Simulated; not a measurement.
# MoW: a trial structure relaxed, part 2 of 3

Aim: relax a trial structure of MoW and see where it ends.

DFT PBE, scalar-relativistic, plane waves, PAW. The steps go on from the part before.

### 5 Final relaxation

The end of the coarse run is made exact in the group found at a tolerance of 0.06 Å and reduced to its primitive cell.

input.yaml

```yaml
crystal:
  lattice:
    - [2.7742168108, 0.0, 0.0]
    - [-1.3871084054, 2.4025422338, 0.0]
    - [0.0, 0.0, 10.0246264508]
  atoms:
    - { symbol: Mo, position: [0.6666666667, 0.3333333333, 0.5569018993] }
    - { symbol: Mo, position: [0.3333333333, 0.6666666667, 0.0569018993] }
    - { symbol: W, position: [0.6666666667, 0.3333333333, 0.8189581107] }
    - { symbol: W, position: [0.3333333333, 0.6666666667, 0.3189581107] }
basis:
  ecutwfc: 420
kpoints:
  mp_grid: { grid: [18, 18, 6] }
hamiltonian:
  xc: pbe
scf:
  occupations: { method: gaussian, width: 0.1 }
output:
  forces: true
  stress: true
  eigenvalues: true
  write_density: true
  write_potential: true
  elf: true
  volumetric_format: npy
relax:
  adjacent_minimum: "off"
  f_tol: 0.01
  max_steps: 80
  cell: { stress_tol: 0.05 }
```

Started as:

```bash
dft run input.yaml --threads 1 --pin off --max-ram 2560MiB --backend cpu --events-out ev --progress --plain --runs-dir out
```

Log:

```text
Warning: RAYON_NUM_THREADS=1 ignored (pool sized by the plan → 1); use --threads N
[... 9 set-up lines as earlier in the session ...]
Crystal: 4 atoms, lattice volume = 66.816 Å³
Basis set: ecut = 420 eV, 1329 PW (Γ), exchange–correlation on 40×40×144 points (8 copies of the dense FFT grid, shifted against one another)
Bands: 34, of which v1, the nominal top of the filled ones, is band 28 counted from 1 (27 counted from 0)
[... 1 set-up line as earlier in the session ...]
Space group: P63mc (ITA 186), of the structure as read, at distance tolerance 4.1e-5 Å
k-points: 148 of 1944 (time reversal used)
[... 8 set-up lines as earlier in the session ...]
SCF iter   1: F=—  HF=-30678.426400 eV  |F-HF|=—  |Δ(HF+E_count)|=         —  Δρ=7.75e-3  dr2=1.06e-1  ethr=1.77e-3  ⟨swp⟩=4.8  Hψ=19487  notcnv=0
preconditioner: auto → Kerker (q_TF=auto, 2.649 Å⁻¹)  [metal: Δε(μ)=0.004 eV  Ē_g=4.115 eV  σ=0.100 eV  W_gap=0.02  n_scr=14 (ndim 8)  ℏωp=22.3 eV  f_vac=0.000  D(μ)=3.51/eV (n_scr^D=38)]
SCF iter   2: F=—  HF=-30678.417892 eV  |F-HF|=—  |Δ(HF+E_count)|=   8.51e-3  Δρ=4.29e-3  dr2=3.03e-2  ethr=1.90e-4  ⟨swp⟩=1.0  Hψ=6216  notcnv=0
SCF iter   3: F=—  HF=-30678.414273 eV  |F-HF|=—  |Δ(HF+E_count)|=   3.62e-3  Δρ=5.82e-4  dr2=2.04e-4  ethr=5.42e-5  ⟨swp⟩=1.7  Hψ=5206  notcnv=0
SCF iter   4: F=—  HF=-30678.414214 eV  |F-HF|=—  |Δ(HF+E_count)|=   5.96e-5  Δρ=1.21e-4  dr2=1.40e-5  ethr=3.65e-7  ⟨swp⟩=2.0  Hψ=6812  notcnv=0
SCF iter   5: F=—  HF=-30678.414209 eV  |F-HF|=—  |Δ(HF+E_count)|=   4.81e-6  Δρ=2.66e-5  dr2=5.72e-7  ethr=2.50e-8  ⟨swp⟩=2.5  Hψ=7460  notcnv=0
SCF iter   6: F=-30678.414209 eV  HF=-30678.414209 eV  |F-HF|=3.71e-9  |Δ(HF+E_count)|=   4.76e-9  Δρ=4.47e-6  dr2=1.32e-8  ethr=1.79e-10  ⟨swp⟩=10.6  Hψ=32212  notcnv=0
SCF 1 converged in 6 iterations: F = -30678.414209 eV  dr2 = 1.32e-8
relax step   1: F+E_penalty+E_count = -30678.41420878 eV  Δ(F+E_penalty+E_count) = +0.000e0 eV  max|allowed force component| = 8.200e-2 eV/Å  Δτ_max = 0.0000 Å  P = +0.504 GPa  Ω = 66.816 Å³  (6 SCF iters, dr2 threshold 1.00e-7 eV, accepted)
Crystal: 4 atoms, lattice volume = 67.411 Å³
Basis set: ecut = 420 eV, 1313 PW (Γ), exchange–correlation on 40×40×144 points (8 copies of the dense FFT grid, shifted against one another)
Initial density: handed on by an earlier stage of this run
Initial wavefunctions: those handed on with the density
iter 1 solved again at ethr=6.69e-5 eV; its pass at ethr=3.10e-3 eV (dr2=3.75e-2 eV) is discarded
SCF iter   1: F=—  HF=-30678.411189 eV  |F-HF|=—  |Δ(HF+E_count)|=         —  Δρ=5.55e-3  dr2=3.77e-2  ethr=6.69e-5  ⟨swp⟩=1.1  Hψ=26877  notcnv=0
preconditioner: auto → Kerker (q_TF=auto, 2.645 Å⁻¹)  [metal: Δε(μ)=0.003 eV  Ē_g=4.080 eV  σ=0.100 eV  W_gap=0.02  n_scr=14 (ndim 8)  ℏωp=22.2 eV  f_vac=0.000  D(μ)=3.94/eV (n_scr^D=52)]
SCF iter   2: F=—  HF=-30678.406920 eV  |F-HF|=—  |Δ(HF+E_count)|=   4.27e-3  Δρ=3.18e-3  dr2=1.37e-2  ethr=6.69e-5  ⟨swp⟩=1.0  Hψ=5032  notcnv=0
SCF iter   3: F=—  HF=-30678.404137 eV  |F-HF|=—  |Δ(HF+E_count)|=   2.78e-3  Δρ=4.27e-4  dr2=2.46e-4  ethr=2.44e-5  ⟨swp⟩=2.0  Hψ=6787  notcnv=0
SCF iter   4: F=—  HF=-30678.404083 eV  |F-HF|=—  |Δ(HF+E_count)|=   5.34e-5  Δρ=9.12e-5  dr2=5.92e-6  ethr=4.38e-7  ⟨swp⟩=2.0  Hψ=6849  notcnv=0
iter 5 did not close the SCF: its close was put off for the readings that it lacked (scf_convergence_deferred on its scf_iter line)
SCF iter   5: F=-30678.404083 eV  HF=-30678.404083 eV  |F-HF|=8.47e-8  |Δ(HF+E_count)|=   7.01e-7  Δρ=1.95e-5  dr2=2.67e-7  ethr=1.06e-8  ⟨swp⟩=2.1  Hψ=6976  notcnv=0
SCF iter   6: F=-30678.404083 eV  HF=-30678.404083 eV  |F-HF|=1.49e-9  |Δ(HF+E_count)|=   3.50e-8  Δρ=3.70e-6  dr2=6.60e-9  ethr=4.76e-10  ⟨swp⟩=7.0  Hψ=33157  notcnv=0
SCF 2 converged in 6 iterations: F = -30678.404083 eV  dr2 = 6.60e-9
relax step   2: F+E_penalty+E_count = -30678.40408267 eV  Δ(F+E_penalty+E_count) = +1.013e-2 eV  max|allowed force component| = 2.625e-1 eV/Å  Δτ_max = 0.0167 Å  P = -1.222 GPa  Ω = 67.411 Å³  energy of the carried Pulay correction = -1.874e-4 eV  (6 SCF iters, dr2 threshold 4.00e-7 eV, rejected (line search))
Crystal: 4 atoms, lattice volume = 66.926 Å³
Basis set: ecut = 420 eV, 1317 PW (Γ), exchange–correlation on 40×40×144 points (8 copies of the dense FFT grid, shifted against one another)
iter 1 solved again at ethr=2.64e-5 eV; its pass at ethr=3.10e-3 eV (dr2=1.48e-2 eV) is discarded
SCF iter   1: F=—  HF=-30678.423083 eV  |F-HF|=—  |Δ(HF+E_count)|=         —  Δρ=3.47e-3  dr2=1.47e-2  ethr=2.64e-5  ⟨swp⟩=1.3  Hψ=24445  notcnv=0
preconditioner: auto → Kerker (q_TF=auto, 2.648 Å⁻¹)  [metal: Δε(μ)=0.005 eV  Ē_g=4.112 eV  σ=0.100 eV  W_gap=0.03  n_scr=14 (ndim 8)  ℏωp=22.2 eV  f_vac=0.000  D(μ)=3.49/eV (n_scr^D=38)]
SCF iter   2: F=—  HF=-30678.421488 eV  |F-HF|=—  |Δ(HF+E_count)|=   1.60e-3  Δρ=1.97e-3  dr2=5.26e-3  ethr=2.63e-5  ⟨swp⟩=1.0  Hψ=5032  notcnv=0
SCF iter   3: F=—  HF=-30678.420425 eV  |F-HF|=—  |Δ(HF+E_count)|=   1.06e-3  Δρ=2.66e-4  dr2=1.13e-4  ethr=9.40e-6  ⟨swp⟩=2.0  Hψ=6779  notcnv=0
SCF iter   4: F=—  HF=-30678.420395 eV  |F-HF|=—  |Δ(HF+E_count)|=   2.96e-5  Δρ=6.81e-5  dr2=2.62e-6  ethr=2.02e-7  ⟨swp⟩=2.0  Hψ=6842  notcnv=0
SCF iter   5: F=—  HF=-30678.420385 eV  |F-HF|=—  |Δ(HF+E_count)|=   9.83e-6  Δρ=1.31e-5  dr2=1.29e-7  ethr=4.68e-9  ⟨swp⟩=1.3  Hψ=5172  notcnv=0
SCF iter   6: F=—  HF=-30678.420385 eV  |F-HF|=—  |Δ(HF+E_count)|=   2.93e-8  Δρ=2.79e-6  dr2=5.67e-9  ethr=2.30e-10  ⟨swp⟩=2.3  Hψ=7085  notcnv=0
SCF iter   7: F=—  HF=-30678.420385 eV  |F-HF|=—  |Δ(HF+E_count)|=  9.24e-10  Δρ=5.85e-7  dr2=1.52e-10  ethr=1.01e-11  ⟨swp⟩=2.0  Hψ=7300  notcnv=0
SCF iter   8: F=-30678.420385 eV  HF=-30678.420385 eV  |F-HF|=1.09e-11  |Δ(HF+E_count)|=  1.46e-11  Δρ=7.82e-8  dr2=4.56e-12  ethr=1.00e-12  ⟨swp⟩=6.4  Hψ=23055  notcnv=0
SCF 3 converged in 8 iterations: F = -30678.420385 eV  dr2 = 4.56e-12
relax step   3: F+E_penalty+E_count = -30678.42038525 eV  Δ(F+E_penalty+E_count) = -6.176e-3 eV  max|allowed force component| = 4.100e-2 eV/Å  Δτ_max = 0.0053 Å  P = +0.229 GPa  Ω = 66.926 Å³  energy of the carried Pulay correction = -3.467e-5 eV  (8 SCF iters, accepted)
Crystal: 4 atoms, lattice volume = 67.013 Å³
iter 1 solved again at ethr=8.44e-8 eV; its pass at ethr=3.10e-3 eV (dr2=4.73e-5 eV) is discarded
SCF iter   1: F=—  HF=-30678.420535 eV  |F-HF|=—  |Δ(HF+E_count)|=         —  Δρ=2.34e-4  dr2=4.71e-5  ethr=8.44e-8  ⟨swp⟩=2.1  Hψ=23987  notcnv=0
preconditioner: auto → Kerker (q_TF=auto, 2.648 Å⁻¹)  [metal: Δε(μ)=0.021 eV  Ē_g=4.103 eV  σ=0.100 eV  W_gap=0.12  n_scr=14 (ndim 8)  ℏωp=22.2 eV  f_vac=0.000  D(μ)=3.53/eV (n_scr^D=38)]
SCF iter   2: F=—  HF=-30678.420523 eV  |F-HF|=—  |Δ(HF+E_count)|=   1.15e-5  Δρ=1.33e-4  dr2=1.78e-5  ethr=8.41e-8  ⟨swp⟩=1.0  Hψ=5032  notcnv=0
SCF iter   3: F=—  HF=-30678.420520 eV  |F-HF|=—  |Δ(HF+E_count)|=   3.31e-6  Δρ=1.62e-5  dr2=3.84e-7  ethr=3.18e-8  ⟨swp⟩=2.0  Hψ=6814  notcnv=0
iter 4 did not close the SCF: its close was put off for the readings that it lacked (scf_convergence_deferred on its scf_iter line)
SCF iter   4: F=-30678.420520 eV  HF=-30678.420520 eV  |F-HF|=7.72e-9  |Δ(HF+E_count)|=   1.08e-7  Δρ=5.12e-6  dr2=1.62e-8  ethr=6.86e-10  ⟨swp⟩=2.0  Hψ=6849  notcnv=0
iter 5 did not close the SCF: its close was put off for the readings that it lacked (scf_convergence_deferred on its scf_iter line)
SCF iter   5: F=-30678.420520 eV  HF=-30678.420520 eV  |F-HF|=2.18e-10  |Δ(HF+E_count)|=   1.63e-9  Δρ=1.01e-6  dr2=6.29e-10  ethr=2.90e-11  ⟨swp⟩=2.0  Hψ=6840  notcnv=0
SCF iter   6: F=-30678.420520 eV  HF=-30678.420520 eV  |F-HF|=3.64e-11  |Δ(HF+E_count)|=  1.42e-10  Δρ=2.12e-7  dr2=4.22e-11  ethr=1.12e-12  ⟨swp⟩=4.4  Hψ=25439  notcnv=0
SCF 4 converged in 6 iterations: F = -30678.420520 eV  dr2 = 4.22e-11
relax step   4: F+E_penalty+E_count = -30678.42051966 eV  Δ(F+E_penalty+E_count) = -1.344e-4 eV  max|allowed force component| = 2.278e-2 eV/Å  Δτ_max = 0.0010 Å  P = -0.077 GPa  Ω = 67.013 Å³  energy of the carried Pulay correction = -6.224e-5 eV  (6 SCF iters, dr2 threshold 1.37e-7 eV, accepted)
Crystal: 4 atoms, lattice volume = 67.004 Å³
iter 1 solved again at ethr=7.71e-8 eV; its pass at ethr=3.10e-3 eV (dr2=4.32e-5 eV) is discarded
SCF iter   1: F=—  HF=-30678.420603 eV  |F-HF|=—  |Δ(HF+E_count)|=         —  Δρ=2.04e-4  dr2=4.69e-5  ethr=7.71e-8  ⟨swp⟩=2.7  Hψ=23409  notcnv=0
preconditioner: auto → Kerker (q_TF=auto, 2.648 Å⁻¹)  [metal: Δε(μ)=0.008 eV  Ē_g=4.103 eV  σ=0.100 eV  W_gap=0.04  n_scr=14 (ndim 8)  ℏωp=22.2 eV  f_vac=0.000  D(μ)=3.53/eV (n_scr^D=38)]
SCF iter   2: F=—  HF=-30678.420590 eV  |F-HF|=—  |Δ(HF+E_count)|=   1.26e-5  Δρ=1.14e-4  dr2=1.74e-5  ethr=7.71e-8  ⟨swp⟩=1.0  Hψ=5032  notcnv=0
SCF iter   3: F=—  HF=-30678.420587 eV  |F-HF|=—  |Δ(HF+E_count)|=   3.61e-6  Δρ=1.53e-5  dr2=3.79e-7  ethr=3.10e-8  ⟨swp⟩=2.0  Hψ=6784  notcnv=0
iter 4 did not close the SCF: its close was put off for the readings that it lacked (scf_convergence_deferred on its scf_iter line)
SCF iter   4: F=-30678.420587 eV  HF=-30678.420587 eV  |F-HF|=6.66e-9  |Δ(HF+E_count)|=   1.05e-7  Δρ=4.59e-6  dr2=1.42e-8  ethr=6.76e-10  ⟨swp⟩=2.0  Hψ=6843  notcnv=0
iter 5 did not close the SCF: its close was put off for the readings that it lacked (scf_convergence_deferred on its scf_iter line)
SCF iter   5: F=-30678.420587 eV  HF=-30678.420587 eV  |F-HF|=1.89e-10  |Δ(HF+E_count)|=   1.92e-9  Δρ=9.25e-7  dr2=5.77e-10  ethr=2.54e-11  ⟨swp⟩=2.0  Hψ=6901  notcnv=0
SCF iter   6: F=-30678.420587 eV  HF=-30678.420587 eV  |F-HF|=7.28e-12  |Δ(HF+E_count)|=  1.24e-10  Δρ=1.88e-7  dr2=1.95e-11  ethr=1.03e-12  ⟨swp⟩=4.3  Hψ=25728  notcnv=0
SCF 5 converged in 6 iterations: F = -30678.420587 eV  dr2 = 1.95e-11
relax step   5: F+E_penalty+E_count = -30678.42058662 eV  Δ(F+E_penalty+E_count) = -6.695e-5 eV  max|allowed force component| = 7.180e-3 eV/Å  Δτ_max = 0.0008 Å  P = -0.031 GPa  Ω = 67.004 Å³  energy of the carried Pulay correction = -5.959e-5 eV  (6 SCF iters, accepted)
Crystal: 4 atoms, lattice volume = 66.999 Å³
iter 1 solved again at ethr=1.94e-8 eV; its pass at ethr=3.10e-3 eV (dr2=1.09e-5 eV) is discarded
SCF iter   1: F=—  HF=-30678.420610 eV  |F-HF|=—  |Δ(HF+E_count)|=         —  Δρ=1.10e-4  dr2=1.33e-5  ethr=1.94e-8  ⟨swp⟩=2.1  Hψ=23965  notcnv=0
preconditioner: auto → Kerker (q_TF=auto, 2.648 Å⁻¹)  [metal: Δε(μ)=0.010 eV  Ē_g=4.104 eV  σ=0.100 eV  W_gap=0.06  n_scr=14 (ndim 8)  ℏωp=22.2 eV  f_vac=0.000  D(μ)=3.54/eV (n_scr^D=38)]
SCF iter   2: F=—  HF=-30678.420601 eV  |F-HF|=—  |Δ(HF+E_count)|=   8.86e-6  Δρ=5.97e-5  dr2=4.47e-6  ethr=1.94e-8  ⟨swp⟩=1.0  Hψ=5032  notcnv=0
SCF iter   3: F=—  HF=-30678.420600 eV  |F-HF|=—  |Δ(HF+E_count)|=   1.01e-6  Δρ=8.07e-6  dr2=1.41e-7  ethr=7.98e-9  ⟨swp⟩=2.1  Hψ=6972  notcnv=0
iter 4 did not close the SCF: its close was put off for the readings that it lacked (scf_convergence_deferred on its scf_iter line)
SCF iter   4: F=-30678.420600 eV  HF=-30678.420600 eV  |F-HF|=2.96e-9  |Δ(HF+E_count)|=   3.64e-8  Δρ=3.14e-6  dr2=6.13e-9  ethr=2.51e-10  ⟨swp⟩=2.0  Hψ=6837  notcnv=0
iter 5 did not close the SCF: its close was put off for the readings that it lacked (scf_convergence_deferred on its scf_iter line)
SCF iter   5: F=-30678.420600 eV  HF=-30678.420600 eV  |F-HF|=1.75e-10  |Δ(HF+E_count)|=   1.09e-9  Δρ=5.49e-7  dr2=3.12e-10  ethr=1.09e-11  ⟨swp⟩=2.1  Hψ=7147  notcnv=0
SCF iter   6: F=-30678.420600 eV  HF=-30678.420600 eV  |F-HF|=7.28e-12  |Δ(HF+E_count)|=  8.00e-11  Δρ=1.06e-7  dr2=9.61e-12  ethr=1.00e-12  ⟨swp⟩=4.5  Hψ=24190  notcnv=0
SCF 6 converged in 6 iterations: F = -30678.420600 eV  dr2 = 9.61e-12
relax step   6: F+E_penalty+E_count = -30678.42059974 eV  Δ(F+E_penalty+E_count) = -1.312e-5 eV  max|allowed force component| = 6.667e-5 eV/Å  Δτ_max = 0.0004 Å  P = +0.000 GPa  Ω = 66.999 Å³  energy of the carried Pulay correction = -5.793e-5 eV  (6 SCF iters, accepted)
Initial wavefunctions: pseudopotential atomic-orbital guess (no wavefunctions were taken with the density)
iter 1 solved again at ethr=1.78e-9 eV; its pass at ethr=3.10e-3 eV (dr2=9.95e-7 eV) is discarded
SCF iter   1: F=—  HF=-30678.420673 eV  |F-HF|=—  |Δ(HF+E_count)|=         —  Δρ=4.53e-5  dr2=6.35e-8  ethr=1.78e-9  ⟨swp⟩=4.1  Hψ=36174  notcnv=0
preconditioner: auto → Kerker (q_TF=auto, 2.648 Å⁻¹)  [metal: Δε(μ)=0.010 eV  Ē_g=4.103 eV  σ=0.100 eV  W_gap=0.05  n_scr=14 (ndim 8)  ℏωp=22.2 eV  f_vac=0.000  D(μ)=3.54/eV (n_scr^D=38)]
SCF iter   2: F=—  HF=-30678.420667 eV  |F-HF|=—  |Δ(HF+E_count)|=   5.57e-6  Δρ=2.31e-5  dr2=1.63e-8  ethr=1.13e-10  ⟨swp⟩=1.2  Hψ=5401  notcnv=0
SCF iter   3: F=—  HF=-30678.420668 eV  |F-HF|=—  |Δ(HF+E_count)|=   5.79e-7  Δρ=7.35e-7  dr2=8.31e-11  ethr=2.91e-11  ⟨swp⟩=2.5  Hψ=9322  notcnv=0
iter 4 did not close the SCF: its close was put off for the readings that it lacked (scf_convergence_deferred on its scf_iter line)
SCF iter   4: F=-30678.420668 eV  HF=-30678.420668 eV  |F-HF|=3.64e-12  |Δ(HF+E_count)|=  1.38e-10  Δρ=8.47e-8  dr2=9.35e-13  ethr=1.00e-12  ⟨swp⟩=1.0  Hψ=5032  notcnv=0
iter 5 did not close the SCF: its close was put off for the readings that it lacked (scf_convergence_deferred on its scf_iter line)
SCF iter   5: F=-30678.420668 eV  HF=-30678.420668 eV  |F-HF|=3.64e-12  |Δ(HF+E_count)|=  7.28e-12  Δρ=1.24e-8  dr2=7.38e-14  ethr=1.00e-12  ⟨swp⟩=1.0  Hψ=5032  notcnv=0
iter 6 did not close the SCF: its close was put off for the readings that it lacked (scf_convergence_deferred on its scf_iter line)
SCF iter   6: F=-30678.420668 eV  HF=-30678.420668 eV  |F-HF|=3.64e-12  |Δ(HF+E_count)|=  1.09e-11  Δρ=2.72e-9  dr2=6.00e-15  ethr=1.00e-12  ⟨swp⟩=1.0  Hψ=5032  notcnv=0
iter 7 did not close the SCF: its close was put off for the readings that it lacked (scf_convergence_deferred on its scf_iter line)
SCF iter   7: F=-30678.420668 eV  HF=-30678.420668 eV  |F-HF|=1.46e-11  |Δ(HF+E_count)|=  1.09e-11  Δρ=6.04e-10  dr2=3.73e-16  ethr=1.00e-12  ⟨swp⟩=1.0  Hψ=5032  notcnv=0
SCF iter   8: F=-30678.420668 eV  HF=-30678.420668 eV  |F-HF|=3.64e-12  |Δ(HF+E_count)|=  7.28e-12  Δρ=1.41e-10  dr2=1.22e-17  ethr=1.00e-12  ⟨swp⟩=2.0  Hψ=12401  notcnv=0
SCF 7 converged in 8 iterations: F = -30678.420668 eV  dr2 = 1.22e-17
relax step   7: F+E_penalty+E_count = -30678.42066791 eV  Δ(F+E_penalty+E_count) = -6.817e-5 eV  max|allowed force component| = 2.012e-5 eV/Å  Δτ_max = 0.0000 Å  P = +0.000 GPa  Ω = 66.999 Å³  stress off target by 3.93e-3 GPa  SCF on the basis re-selected at this cell (its energy is not comparable with the rows above)  (8 SCF iters)
basis re-selected at this cell: Δ(F+E_penalty+E_count) = -6.817e-5 eV, ΔP = -0.000 GPa vs the last step (what re-selecting the basis moved, of the pressure what is left beyond the Pulay correction that the steps carried, after the strain that the cell walked since its last selection, with what the two solves' SCF thresholds leave and, on support functions, any second-order correction that the steps lacked; it is no measure of the basis error at this ecutwfc). This SCF's stress stands 3.93e-3 GPa from its target on what of the cell is left free (relax.cell.stress_tol is 5.00e-2 GPa) and its largest allowed force component is 2.01e-5 eV/Å (relax.f_tol is 1.00e-2 eV/Å): within both
SCF converged after 8 iterations
Free energy (F): -30678.420668 eV
Harris-Foulkes:  -30678.420668 eV  (|F-HF|=3.64e-12)
Internal energy: -30678.402985 eV  (E = F + TS)
E sigma→0 (E₀):  -30678.411826 eV
Entropy (-TS):   -0.017683 eV (-4.421 meV/atom)
Fermi energy:    20.234117 eV
--- Per-component energies (eV) ---
  E_band       = -346.437482
  E_kinetic    = 1780.667504
  E_local      = -3043.969169  (includes V_loc(G=0)·N_el)
  E_nonlocal   = 291.212937
  E_hartree    = 1048.609466
  E_xc         = -898.512013
  E_vxc        = -932.581109  (∫ρ·V_xc dr)
  E_paw        = -23528.502010  (= ΣΔE_a)
  E_vpaw       = -538.986543  (= ΣTr[D̂ρ^β])
  E_aug_tail   = -0.000034  (compensation charges beyond the density's cutoff)
  E_ewald      = -6327.909666
  E_smearing   = -0.017683  (= −TS)
  E_closure    = 0.000000  (closes the sum)
  Σ components = -30678.420668   (vs F -30678.420668, Δ=0.00e0)
--- Forces (eV/Å), atoms counted from 1 ---
  atom   1  Mo     0.00000000     0.00000000    -0.00002012
  atom   2  Mo     0.00000000    -0.00000000    -0.00002012
  atom   3  W     -0.00000000     0.00000000     0.00002012
  atom   4  W      0.00000000    -0.00000000     0.00002012
  max |Σ_I F_I| component: 5.39e-9 eV/Å
--- Stress (GPa, compression-positive) ---
       -0.001443      -0.000000       0.000000
       -0.000000      -0.001443       0.000000
        0.000000       0.000000       0.003934
  P = ⅓ Tr σ = 0.0003 GPa (0.003 kbar)
--- Band table (eV; the first three rows and the last of 148) ---
  k-point 0: bands = ["-53.5827", "-53.5826", "-40.6823", "-40.6812", "-18.0799", "-17.9872", "-17.2137", "-17.2137", "-17.2129", "-17.2129", "-14.8613", "-14.7301", "-14.0730", "-14.0730", "-14.0715", "-14.0715", "12.0280", "13.0452", "14.7938", "15.4405", "17.0750", "17.1808", "19.1594", "19.4189", "19.4189", "19.6049", "19.6049", "19.8549", "19.8549", "19.9836", "20.0830", "20.0830", "21.6581", "21.6581"]
  k-point 1: bands = ["-53.5827", "-53.5826", "-40.6823", "-40.6813", "-18.0739", "-17.9937", "-17.2137", "-17.2137", "-17.2130", "-17.2130", "-14.8523", "-14.7387", "-14.0729", "-14.0729", "-14.0716", "-14.0716", "12.0808", "12.9513", "14.8462", "15.3948", "17.1316", "17.2164", "19.1703", "19.4304", "19.4304", "19.5921", "19.5921", "19.8674", "19.8674", "19.8893", "20.0658", "20.0658", "21.6966", "21.6966"]
  k-point 2: bands = ["-53.5827", "-53.5826", "-40.6821", "-40.6815", "-18.0574", "-18.0111", "-17.2135", "-17.2135", "-17.2131", "-17.2131", "-14.8279", "-14.7623", "-14.0726", "-14.0726", "-14.0719", "-14.0719", "12.2324", "12.7244", "14.9725", "15.2775", "17.2481", "17.2875", "19.2328", "19.4627", "19.4627", "19.5566", "19.5566", "19.6554", "19.9046", "19.9046", "20.0201", "20.0201", "21.8053", "21.8053"]
  k-point 147: bands = ["-53.4645", "-53.4645", "-40.4640", "-40.4640", "-18.0378", "-18.0378", "-18.0304", "-18.0304", "-17.8185", "-17.8185", "-14.9184", "-14.9184", "-14.9169", "-14.9169", "-14.5999", "-14.5999", "16.6747", "16.6747", "17.0989", "17.0989", "17.2182", "17.2182", "17.9381", "17.9381", "18.1832", "18.1832", "20.1828", "20.1828", "20.2888", "20.2888", "21.3209", "21.3209", "21.6487", "21.6487"]
--- Relaxed structure (6 steps of the walk, 5 accepted, 1 SCFs on fresh bases) ---
  F+E_penalty+E_count = -30678.42066791 eV   max|allowed force component| = 2.012e-5 eV/Å   (the final SCF, on the basis selected at the relaxed cell)
  cell:  # Å, volume = 66.9992 Å³
    - [2.7664668766490013, 7.022413578136765e-33, -1.404482715627353e-33]
    - [-1.3832334383245006, 2.395830593906226, 2.0705987825868004e-33]
    - [1.0150190515634669e-32, 1.7128446495133503e-32, 10.108528885813534]
  atoms:
    - { symbol: Mo, position: [0.6666666666666666, 0.3333333333333333, 0.5572043467168364] }
    - { symbol: Mo, position: [0.3333333333333333, 0.6666666666666666, 0.05720434671683658] }
    - { symbol: W, position: [0.6666666666666666, 0.3333333333333333, 0.8186556632831632] }
    - { symbol: W, position: [0.3333333333333333, 0.6666666666666666, 0.31865566328316336] }
```

It took 3.6 min on 1 thread of Arm Neoverse V2, shared host; peak memory 0.52 GiB.

Step by step:

```csv
step,energy from step 1 (eV/cell),largest force component (eV/Å),pressure (GPa),volume (Å³)
1,0.0000,0.0820,0.50,66.82
2,0.0101,0.2625,-1.22,67.41
3,-0.0062,0.0410,0.23,66.93
4,-0.0063,0.0228,-0.08,67.01
5,-0.0064,0.0072,-0.03,67.00
6,-0.0064,0.0001,0.00,67.00
7,-0.0065,0.0000,0.00,67.00
```

Step 1 is the start. Step 7 repeats the geometry before it on a plane-wave basis chosen anew for that cell, so its energy need not be comparable with the rows above. Step 2 was tried and not accepted.

|  | before | after | change |
| --- | --- | --- | --- |
| a (Å) | 2.774 | 2.766 | -0.3 % |
| b (Å) | 2.774 | 2.766 | -0.3 % |
| c (Å) | 10.025 | 10.109 | +0.8 % |
| volume (Å³/atom) | 16.70 | 16.75 | +0.3 % |
| shortest distance (Å) | 2.627 | 2.643 | +0.6 % |
| space group (0.01 Å) | P6_3mc | P6_3mc | same |

The run keeps the 12 symmetry operations of the start, so it could not have lowered the symmetry.

Density in a lattice plane of the grid's cell (edges 2.77 and 10.11 Å, at 0.333 of the third edge), which holds Mo and W.

Ten even steps from '0' (0.17 e/Å³) to '9' (6.51 e/Å³):
```
000000
000121
001675
101776
000242
000000
000010
000484
101897
000363
000000
000000
011000
121000
000000
000000
000000
010000
121000
000000
```
Columns run along the first of these edges and rows up along the second, over one cell in 6 and 20 even steps from the bottom left corner. Atoms in the plane (fractional): Mo at (0.67, 0.56), W at (0.67, 0.82).

ELF in the same plane.

Ten even steps from '0' (0.18) to '9' (0.75):
```
212343
030262
132848
333808
020484
232222
020151
111898
324939
020696
232121
000353
142252
253242
000242
222343
000232
131131
364131
000242
```
Columns run along the first of these edges and rows up along the second, over one cell in 6 and 20 even steps from the bottom left corner. Atoms in the plane (fractional): Mo at (0.67, 0.56), W at (0.67, 0.82).

Both are smooth fields of the valence electrons: close to the nuclei they are not physical.

Outside the cores ELF peaks at 0.52 between the atoms, 1.6 Å from W.

[end of part 2 of 3]
